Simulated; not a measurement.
## Molecular dynamics of Na3Al4Cl16, charge -1

Input file:

```yaml
accuracy: low
crystal:
  lattice:
    - [6.68317, 0.0, 0.0]
    - [0.0, 9.98486, 0.0]
    - [0.0, 0.0, 10.42522]
  atoms:
    - { symbol: Na, position: [0.44534007, 0.09615345, 0.43834356] }
    - { symbol: Na, position: [0.48013814, 0.59147566, 0.07000675] }
    - { symbol: Na, position: [0.67979024, 0.52820862, 0.58368958] }
    - { symbol: Al, position: [0.62686799, 0.23888845, 0.80962813] }
    - { symbol: Al, position: [0.94362018, 0.7443527, 0.26866611] }
    - { symbol: Al, position: [0.34218459, 0.75471765, 0.71786279] }
    - { symbol: Al, position: [0.07843888, 0.2506374, 0.23388732] }
    - { symbol: Cl, position: [0.75843639, 0.07523001, 0.90705401] }
    - { symbol: Cl, position: [0.81112857, 0.90952304, 0.37148419] }
    - { symbol: Cl, position: [0.26640699, 0.55193949, 0.62744124] }
    - { symbol: Cl, position: [0.22834759, 0.3827819, 0.0717517] }
    - { symbol: Cl, position: [0.68616471, 0.4453125, 0.86217375] }
    - { symbol: Cl, position: [0.91645478, 0.5529719, 0.36552264] }
    - { symbol: Cl, position: [0.25166676, 0.90544901, 0.59479732] }
    - { symbol: Cl, position: [0.18883023, 0.04640067, 0.17888168] }
    - { symbol: Cl, position: [0.72564629, 0.22926329, 0.59662418] }
    - { symbol: Cl, position: [0.86447945, 0.74644298, 0.07127658] }
    - { symbol: Cl, position: [0.2764576, 0.77185597, 0.92035665] }
    - { symbol: Cl, position: [0.23682911, 0.32417673, 0.41229904] }
    - { symbol: Cl, position: [0.29863491, 0.22178781, 0.79618103] }
    - { symbol: Cl, position: [0.26805554, 0.75124827, 0.27415872] }
    - { symbol: Cl, position: [0.67442494, 0.75688991, 0.7038773] }
    - { symbol: Cl, position: [0.77108763, 0.22114875, 0.2444073] }
total_charge: -1
basis:
  ecutwfc: 420.0
kpoints:
  mp_grid: { grid: [1, 1, 1] }
hamiltonian:
  xc: pbe
scf:
  occupations: { method: fermi_dirac, width: 0.05 }
  lower_state_search: "off"
md:
  timestep: 2
  n_steps: 400
  ensemble: nvt_langevin
  temperature: 650.0
  initial_velocities: maxwell_boltzmann
  seed: 52513
  friction: 0.05
```

Launched with:

```bash
$ dft run input.yaml --threads 1 --pin off --max-ram 3072MiB --backend cpu --events-out ev --progress --plain --runs-dir out
```

It goes on from the last frame of an earlier run, with new velocities.

Output, in part (step lines):

```
md step     0: t =     0.00 fs  T =   621.7 K  F+E_penalty+E_count = -23915.27824351 eV  E_kin = 1.848418 eV  (8 SCF iters)
md step     1: t =     2.00 fs  T =   643.8 K  F+E_penalty+E_count = -23915.26226246 eV  E_kin = 1.914151 eV  (7 SCF iters)
md step     2: t =     4.00 fs  T =   655.2 K  F+E_penalty+E_count = -23915.26532463 eV  E_kin = 1.947793 eV  (7 SCF iters)
md step     3: t =     6.00 fs  T =   586.1 K  F+E_penalty+E_count = -23915.30001964 eV  E_kin = 1.742496 eV  (6 SCF iters)
md step     4: t =     8.00 fs  T =   658.5 K  F+E_penalty+E_count = -23915.34835591 eV  E_kin = 1.957782 eV  (7 SCF iters)
md step     5: t =    10.00 fs  T =   751.3 K  F+E_penalty+E_count = -23915.36582332 eV  E_kin = 2.233537 eV  (6 SCF iters)
md step     6: t =    12.00 fs  T =   755.0 K  F+E_penalty+E_count = -23915.38083483 eV  E_kin = 2.244658 eV  (6 SCF iters)
md step     7: t =    14.00 fs  T =   643.3 K  F+E_penalty+E_count = -23915.40061713 eV  E_kin = 1.912462 eV  (6 SCF iters)
[... lines left out ...]
md step   400: t =   800.00 fs  T =   545.6 K  F+E_penalty+E_count = -23914.57424809 eV  E_kin = 1.622097 eV  (7 SCF iters)
```

The steps, from the saved trajectory:

```json
{"time (fs)": "0.0", "T (K)": "622", "potential energy less start (eV)": "0.000"}
{"time (fs)": "26.0", "T (K)": "724", "potential energy less start (eV)": "-0.281"}
{"time (fs)": "52.0", "T (K)": "804", "potential energy less start (eV)": "-0.128"}
{"time (fs)": "78.0", "T (K)": "636", "potential energy less start (eV)": "-0.171"}
{"time (fs)": "104.0", "T (K)": "804", "potential energy less start (eV)": "-0.229"}
{"time (fs)": "130.0", "T (K)": "544", "potential energy less start (eV)": "0.033"}
{"time (fs)": "156.0", "T (K)": "794", "potential energy less start (eV)": "0.163"}
{"time (fs)": "182.0", "T (K)": "721", "potential energy less start (eV)": "0.477"}
{"time (fs)": "208.0", "T (K)": "584", "potential energy less start (eV)": "0.321"}
{"time (fs)": "234.0", "T (K)": "690", "potential energy less start (eV)": "0.433"}
{"time (fs)": "260.0", "T (K)": "753", "potential energy less start (eV)": "0.509"}
{"time (fs)": "286.0", "T (K)": "789", "potential energy less start (eV)": "0.091"}
{"time (fs)": "312.0", "T (K)": "687", "potential energy less start (eV)": "0.217"}
{"time (fs)": "338.0", "T (K)": "500", "potential energy less start (eV)": "0.439"}
{"time (fs)": "364.0", "T (K)": "625", "potential energy less start (eV)": "0.118"}
{"time (fs)": "390.0", "T (K)": "642", "potential energy less start (eV)": "-0.117"}
{"time (fs)": "416.0", "T (K)": "547", "potential energy less start (eV)": "-0.168"}
{"time (fs)": "442.0", "T (K)": "723", "potential energy less start (eV)": "-0.100"}
{"time (fs)": "468.0", "T (K)": "624", "potential energy less start (eV)": "-0.298"}
{"time (fs)": "494.0", "T (K)": "659", "potential energy less start (eV)": "0.325"}
{"time (fs)": "520.0", "T (K)": "698", "potential energy less start (eV)": "-0.001"}
{"time (fs)": "546.0", "T (K)": "727", "potential energy less start (eV)": "0.047"}
{"time (fs)": "572.0", "T (K)": "702", "potential energy less start (eV)": "0.195"}
{"time (fs)": "598.0", "T (K)": "856", "potential energy less start (eV)": "0.086"}
{"time (fs)": "624.0", "T (K)": "597", "potential energy less start (eV)": "0.058"}
{"time (fs)": "650.0", "T (K)": "653", "potential energy less start (eV)": "0.415"}
{"time (fs)": "676.0", "T (K)": "609", "potential energy less start (eV)": "0.195"}
{"time (fs)": "702.0", "T (K)": "574", "potential energy less start (eV)": "0.260"}
{"time (fs)": "728.0", "T (K)": "487", "potential energy less start (eV)": "0.640"}
{"time (fs)": "754.0", "T (K)": "624", "potential energy less start (eV)": "0.501"}
{"time (fs)": "780.0", "T (K)": "490", "potential energy less start (eV)": "0.675"}
```

All steps were run. A run of 0.8 ps of so small a system gives no equilibrium averages. Limits of this set-up: coarse k mesh, low accuracy level, charged cell in a uniform background, uncorrected.

Mean squared displacements from the first frame to the last, about the centre of mass: Na 0.89 Å², Al 0.24 Å², Cl 0.42 Å².

Last frame:

```xyz
23
Lattice="6.6832 0.0000 0.0000 0.0000 9.9849 0.0000 0.0000 0.0000 10.4252" Properties=species:S:1:pos:R:3
Na 2.855 1.411 5.056
Na 2.478 5.889 0.728
Na 5.598 5.549 7.022
Al 4.117 2.819 8.299
Al 6.439 7.274 3.059
Al 2.828 7.674 7.793
Al 0.638 2.438 1.915
Cl 4.733 1.145 9.375
Cl 5.311 9.224 3.469
Cl 2.386 5.941 6.817
Cl 1.328 3.742 0.240
Cl 4.674 4.589 9.403
Cl 5.527 5.650 4.243
Cl 2.344 9.137 6.334
Cl 1.688 0.559 1.708
Cl 5.095 3.016 6.473
Cl 6.069 6.687 1.042
Cl 1.693 7.722 9.497
Cl 1.498 3.299 3.884
Cl 2.058 2.506 7.685
Cl 1.732 7.692 3.803
Cl 4.981 8.100 8.030
Cl 5.322 2.931 2.213
```

The run took 28 min on 1 thread of Arm Neoverse V1, on a shared host, peak memory 0.59 GiB.
